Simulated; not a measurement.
# C₂H₆Cl₂NY: a spread of methods and bases

How do the results and run time of C₂H₆Cl₂NY respond when the settings are drawn wide?

Program: an electronic-structure code, Gaussian basis. Level of theory: the settings change from run to run. These are calculated values, not measurements.

**1. The relaxed structure**

The structure was relaxed beforehand with PBE0-D4 in a triple-zeta def2 set. Y takes a core potential in def2 sets; no spin-orbit term is included.

SMILES `C[N](C)[Y]([Cl])[Cl]`, 12 atoms, charge 0, spin multiplicity 1.

Atoms are counted from 1 here; the program's logs count them from 0.

Bond lengths: C1–N2 1.445 Å, C1–H7 1.100 Å, C1–H8 1.100 Å, C1–H9 1.095 Å, N2–C3 1.445 Å, N2–Y4 2.096 Å, C3–H10 1.095 Å, C3–H11 1.100 Å, C3–H12 1.100 Å, Y4–Cl5 2.471 Å, Y4–Cl6 2.471 Å. Angles: N2–C1–H7 111.8°, N2–C1–H8 111.8°, N2–C1–H9 111.0°, H7–C1–H8 107.1°, H7–C1–H9 107.5°, H8–C1–H9 107.5°, C1–N2–C3 112.0°, C1–N2–Y4 124.0°, C3–N2–Y4 124.0°, N2–C3–H10 111.0°, N2–C3–H11 111.8°, N2–C3–H12 111.8°, H10–C3–H11 107.5°, H10–C3–H12 107.5°, H11–C3–H12 107.1°, N2–Y4–Cl5 116.0°, N2–Y4–Cl6 116.0°, Cl5–Y4–Cl6 128.0°.

**2. BHLYP/ANO-RCC-VTZP**

Options: D3(BJ) with three-body dispersion.

The input, in.yaml:

```yaml
crystal:
  periodic: [false, false, false]
  atoms:
    - {symbol: C, position_ang: [-0.378488, -0.537963, 1.320684]}
    - {symbol: N, position_ang: [0.018525, -0.044573, 0.021867]}
    - {symbol: C, position_ang: [0.985841, -0.910620, -0.612611]}
    - {symbol: Y, position_ang: [-0.720396, 1.716994, -0.839555]}
    - {symbol: Cl, position_ang: [0.163944, 2.282445, -3.076345]}
    - {symbol: Cl, position_ang: [-2.367404, 2.973662, 0.507475]}
    - {symbol: H, position_ang: [0.478166, -0.618186, 2.005810]}
    - {symbol: H, position_ang: [-0.835793, -1.536034, 1.255409]}
    - {symbol: H, position_ang: [-1.111074, 0.129297, 1.787377]}
    - {symbol: H, position_ang: [1.275673, -0.522910, -1.595166]}
    - {symbol: H, position_ang: [0.588492, -1.925159, -0.762386]}
    - {symbol: H, position_ang: [1.902524, -1.006963, -0.012549]}
basis:
  gaussian: {orbitals: ANO-RCC-VTZP}
hamiltonian: {xc: {name: BHLYP}, dispersion: d3bjatm}
```

Run with:

```
dft run in.yaml --threads 4 --pin off --events-out ev --progress --plain --max-ram 11315MiB
```

Standard output:

```text
Functional definition: BHLYP
  name "BHLYP"
  cite "Becke, J. Chem. Phys. 98, 1372 (1993) doi:10.1063/1.464304"
  cite "Becke, Phys. Rev. A 38, 3098 (1988) doi:10.1103/PhysRevA.38.3098"
  cite "Lee, Yang & Parr, Phys. Rev. B 37, 785 (1988) doi:10.1103/PhysRevB.37.785"
  parameter a = 0.5
  exchange = (1 - a)*b88_x + a*exact_x
  correlation = lyp_c
2800 factors; their error is unknown
mean field evaluation 1: about -120892.6119 eV, gradient 6.2e1 eV
mean field evaluation 2: about -120879.9355 eV, gradient 9.7e1 eV
mean field evaluation 4: about -120901.4668 eV, gradient 3.7e0 eV
mean field evaluation 8: about -120901.4933 eV, gradient 6.0e-2 eV
mean field evaluation 16: about -120902.0332 eV, gradient 6.2e-5 eV
mean field -120902.03321754 eV, -4443.0677704033 hartree, gradient 6.2e-5 eV, S^2 0.000000; 0 other end points of the search recorded, 0 dependent functions left out
reference -120902.03346960 eV, -4443.0677796661 hartree; 49, 49 occupied and 261, 261 virtual orbitals, 2800 factors
Total energy: -120902.52338211 eV, -4443.0857836187 hartree
Relativity: scalar
```

Wall time 6 s (4 threads of AMD EPYC 9R45, shared host); peak memory 1.5 GiB.

**3. wB97X-V/def2-mTZVPP**

Set apart from the defaults: atoms shaken by 0.08 Å.

The input, in.yaml:

```yaml
crystal:
  periodic: [false, false, false]
  atoms:
    - {symbol: C, position_ang: [-0.371363, -0.512476, 1.312340]}
    - {symbol: N, position_ang: [-0.109486, -0.188593, -0.003213]}
    - {symbol: C, position_ang: [1.066687, -0.926770, -0.665615]}
    - {symbol: Y, position_ang: [-0.623738, 1.782073, -0.857824]}
    - {symbol: Cl, position_ang: [0.132813, 2.207668, -3.215318]}
    - {symbol: Cl, position_ang: [-2.404565, 2.922455, 0.491400]}
    - {symbol: H, position_ang: [0.429853, -0.732553, 2.094086]}
    - {symbol: H, position_ang: [-0.746557, -1.590387, 1.225684]}
    - {symbol: H, position_ang: [-0.997578, 0.080724, 1.679345]}
    - {symbol: H, position_ang: [1.193091, -0.505478, -1.561282]}
    - {symbol: H, position_ang: [0.755593, -1.849638, -0.848973]}
    - {symbol: H, position_ang: [1.864767, -0.911287, -0.047106]}
basis:
  gaussian: {orbitals: def2-mTZVPP}
hamiltonian: {xc: {name: wB97X-V}}
output: {forces: true}
```

The command is unchanged.

Standard output, shortened:

```text
Functional definition: wB97X-V
  name "wB97X-V"
  cite "Mardirossian & Head-Gordon, Phys. Chem. Chem. Phys. 16, 9904 (2014) doi:10.1039/C3CP54374A"
  cite "Becke, J. Chem. Phys. 107, 8554 (1997) doi:10.1063/1.475007"
  cite "Vydrov & Van Voorhis, J. Chem. Phys. 133, 244103 (2010) doi:10.1063/1.3521275"
[...]
      + integral(e_c_pw_opposite_spin*poly(b97_u_opposite, cos0, cos1)) + vv10(b, c)
1724 factors; integrals over basis functions are off by at most 1.3e-3 eV
443 factors; integrals over basis functions are off by at most 2.1e-5 eV
[...]
mean field -29750.10123543 eV, -1093.2960550592 hartree, gradient 9.7e-6 eV, S^2 0.000000; 0 other end points of the search recorded, 0 dependent functions left out
[...]
reference -29750.10123221 eV, -1093.2960549409 hartree; 35, 35 occupied and 144, 144 virtual orbitals, 1724 factors
Total energy: -29750.10123221 eV, -1093.2960549409 hartree
[...]
Atom 2 at     1.066687    -0.926770    -0.665615 Å, force    -4.307893     2.856476     3.063567 eV/Å
Atom 3 at    -0.623738     1.782073    -0.857824 Å, force    -0.043628    -1.285809     0.389760 eV/Å
Atom 4 at     0.132813     2.207668    -3.215318 Å, force    -0.058690    -0.032553     0.306314 eV/Å
Atom 5 at    -2.404565     2.922455     0.491400 Å, force     0.279025    -0.091118    -0.193989 eV/Å
Atom 6 at     0.429853    -0.732553     2.094086 Å, force     0.107070     1.062783    -1.114824 eV/Å
Atom 7 at    -0.746557    -1.590387     1.225684 Å, force    -0.583239     0.940218     0.872177 eV/Å
Atom 8 at    -0.997578     0.080724     1.679345 Å, force    -5.814892     4.876975     3.534816 eV/Å
Atom 9 at     1.193091    -0.505478    -1.561282 Å, force     1.141174     1.936230    -3.718723 eV/Å
Atom 10 at     0.755593    -1.849638    -0.848973 Å, force    -1.192847    -4.645802    -0.639232 eV/Å
Atom 11 at     1.864767    -0.911287    -0.047106 Å, force     3.011358     0.126286     1.907303 eV/Å
Dipole moment:     0.518240    -0.270865     0.290994 e Å
```

It took 4.8 s on 4 threads of AMD EPYC 9R45, shared host; peak memory 0.78 GiB.

Largest force 10.058 eV/Å, dipole 3.14 D.

**4. wB97/def2-TZVP**

Set apart from the defaults: a grid of angular degree 11.

The input, in.yaml:

```yaml
crystal:
  periodic: [false, false, false]
  atoms:
    - {symbol: C, position_ang: [-0.378488, -0.537963, 1.320684]}
    - {symbol: N, position_ang: [0.018525, -0.044573, 0.021867]}
    - {symbol: C, position_ang: [0.985841, -0.910620, -0.612611]}
    - {symbol: Y, position_ang: [-0.720396, 1.716994, -0.839555]}
    - {symbol: Cl, position_ang: [0.163944, 2.282445, -3.076345]}
    - {symbol: Cl, position_ang: [-2.367404, 2.973662, 0.507475]}
    - {symbol: H, position_ang: [0.478166, -0.618186, 2.005810]}
    - {symbol: H, position_ang: [-0.835793, -1.536034, 1.255409]}
    - {symbol: H, position_ang: [-1.111074, 0.129297, 1.787377]}
    - {symbol: H, position_ang: [1.275673, -0.522910, -1.595166]}
    - {symbol: H, position_ang: [0.588492, -1.925159, -0.762386]}
    - {symbol: H, position_ang: [1.902524, -1.006963, -0.012549]}
basis:
  gaussian: {orbitals: def2-TZVP, final_grid: {core_spheres: 5, valence_spheres: 4, degree: 11}}
hamiltonian: {xc: {name: wB97}}
```

Same command.

Standard output, shortened:

```text
Functional definition: wB97
  name "wB97"
  cite "Chai & Head-Gordon, J. Chem. Phys. 128, 084106 (2008) doi:10.1063/1.2834918"
  cite "Becke, J. Chem. Phys. 107, 8554 (1997) doi:10.1063/1.475007"
[...]
  # The coefficients of nought are those of the uniform gas.
[...]
      + integral(e_c_pw_opposite_spin*poly(b97_u_opposite, 1, cos1, cos2, cos3, cos4))
1627 factors; their error is unknown
511 factors; integrals over basis functions are off by at most 5.6e-5 eV
[...]
mean field -29756.94937085 eV, -1093.5477193941 hartree, gradient 6.0e-5 eV, S^2 0.000000; 0 other end points of the search recorded, 0 dependent functions left out
reference -29756.94935951 eV, -1093.5477189772 hartree; 35, 35 occupied and 208, 208 virtual orbitals, 1627 factors
Total energy: -29756.94935951 eV, -1093.5477189772 hartree
```

Wall time 1.1 s (4 threads of AMD EPYC 9R45, shared host); peak memory 0.51 GiB.

**5. BLYP/def2-mTZVP**

Options: atoms shaken by 0.08 Å, D4 dispersion.

The input, in.yaml:

```yaml
crystal:
  periodic: [false, false, false]
  atoms:
    - {symbol: C, position_ang: [-0.236378, -0.576830, 1.348593]}
    - {symbol: N, position_ang: [0.104881, 0.115737, -0.020432]}
    - {symbol: C, position_ang: [0.890880, -1.046322, -0.615141]}
    - {symbol: Y, position_ang: [-0.743300, 1.763054, -0.719810]}
    - {symbol: Cl, position_ang: [0.311791, 2.338256, -3.058633]}
    - {symbol: Cl, position_ang: [-2.386060, 2.970569, 0.654532]}
    - {symbol: H, position_ang: [0.464297, -0.679502, 1.977429]}
    - {symbol: H, position_ang: [-0.782204, -1.523005, 1.343948]}
    - {symbol: H, position_ang: [-1.096929, 0.246412, 1.741861]}
    - {symbol: H, position_ang: [1.185979, -0.458690, -1.589988]}
    - {symbol: H, position_ang: [0.484618, -2.000423, -0.640707]}
    - {symbol: H, position_ang: [1.918869, -1.090782, -0.024196]}
basis:
  gaussian: {orbitals: def2-mTZVP}
hamiltonian: {xc: {name: BLYP}, dispersion: d4}
```

The command is unchanged.

Standard output:

```text
Functional definition: BLYP
  name "BLYP"
  cite "Becke, Phys. Rev. A 38, 3098 (1988) doi:10.1103/PhysRevA.38.3098"
  cite "Lee, Yang & Parr, Phys. Rev. B 37, 785 (1988) doi:10.1103/PhysRevB.37.785"
  parameter beta = 0.0042
  parameter a = 0.04918
  parameter b = 0.132
  parameter c = 0.2533
  parameter d = 0.349
  exchange = b88_x(beta = beta)
  correlation = lyp_c(a = a, b = b, c = c, d = d)
1564 factors; their error is unknown
mean field evaluation 1: about -29734.2549 eV, gradient 8.7e1 eV
mean field evaluation 2: about -29520.7206 eV, gradient 2.5e2 eV
mean field evaluation 4: about -29750.7844 eV, gradient 2.5e1 eV
mean field evaluation 8: about -29752.1041 eV, gradient 4.5e-1 eV
mean field evaluation 16: about -29752.0351 eV, gradient 5.7e-4 eV
mean field -29752.03513554 eV, -1093.3671245773 hartree, gradient 3.9e-5 eV, S^2 0.000000; 0 other end points of the search recorded, 0 dependent functions left out
reference -29752.03560047 eV, -1093.3671416631 hartree; 35, 35 occupied and 117, 117 virtual orbitals, 1564 factors
Total energy: -29752.64146443 eV, -1093.3894067531 hartree
```

Wall time 0.75 s (4 threads of AMD EPYC 9R45, shared host); peak memory 0.25 GiB.

**6. SPW92/x2c-TZVPPall**

This run has unrestricted orbitals, atoms shaken by 0.03 Å.

The input, in.yaml:

```yaml
crystal:
  periodic: [false, false, false]
  atoms:
    - {symbol: C, position_ang: [-0.358158, -0.514436, 1.290834]}
    - {symbol: N, position_ang: [0.069890, -0.018816, -0.005051]}
    - {symbol: C, position_ang: [1.021254, -0.889669, -0.596758]}
    - {symbol: Y, position_ang: [-0.722225, 1.710314, -0.837031]}
    - {symbol: Cl, position_ang: [0.154684, 2.270964, -3.065607]}
    - {symbol: Cl, position_ang: [-2.307813, 3.016392, 0.529797]}
    - {symbol: H, position_ang: [0.511620, -0.643765, 2.027277]}
    - {symbol: H, position_ang: [-0.912912, -1.526330, 1.260571]}
    - {symbol: H, position_ang: [-1.113440, 0.078051, 1.802997]}
    - {symbol: H, position_ang: [1.287050, -0.491574, -1.654753]}
    - {symbol: H, position_ang: [0.586505, -1.915522, -0.767659]}
    - {symbol: H, position_ang: [1.870716, -0.964858, 0.019505]}
basis:
  gaussian: {orbitals: x2c-TZVPPall}
magnetization: {spin_polarized: true, initial_magnetization: 0}
hamiltonian: {xc: {name: SPW92}}
```

The command is unchanged.

Standard output:

```text
Functional definition: SPW92
  name "SPW92"
  cite "Dirac, Proc. Camb. Phil. Soc. 26, 376 (1930) doi:10.1017/S0305004100016108"
  cite "Slater, Phys. Rev. 81, 385 (1951) doi:10.1103/PhysRev.81.385"
  cite "Perdew & Wang, Phys. Rev. B 45, 13244 (1992) doi:10.1103/PhysRevB.45.13244"
  exchange = slater_x
  correlation = pw_c
1973 factors; their error is unknown
mean field evaluation 1: about -120655.1355 eV, gradient 6.4e1 eV
mean field evaluation 2: about -120396.8577 eV, gradient 1.7e2 eV
mean field evaluation 4: about -120673.2507 eV, gradient 1.5e1 eV
mean field evaluation 8: about -120674.1528 eV, gradient 3.8e-1 eV
mean field evaluation 16: about -120674.1225 eV, gradient 2.4e-3 eV
mean field -120674.12252147 eV, -4434.6922068059 hartree, gradient 1.2e-5 eV, S^2 0.000000; 0 other end points of the search recorded, 0 dependent functions left out
reference -120674.12259879 eV, -4434.6922096473 hartree; 49, 49 occupied and 291, 291 virtual orbitals, 1973 factors
Total energy: -120674.12259879 eV, -4434.6922096473 hartree
Relativity: scalar
```

Wall time 2 s (4 threads of AMD EPYC 9R45, shared host); peak memory 0.77 GiB.

⟨S²⟩ 0.000.

[end of part 1 of 2]
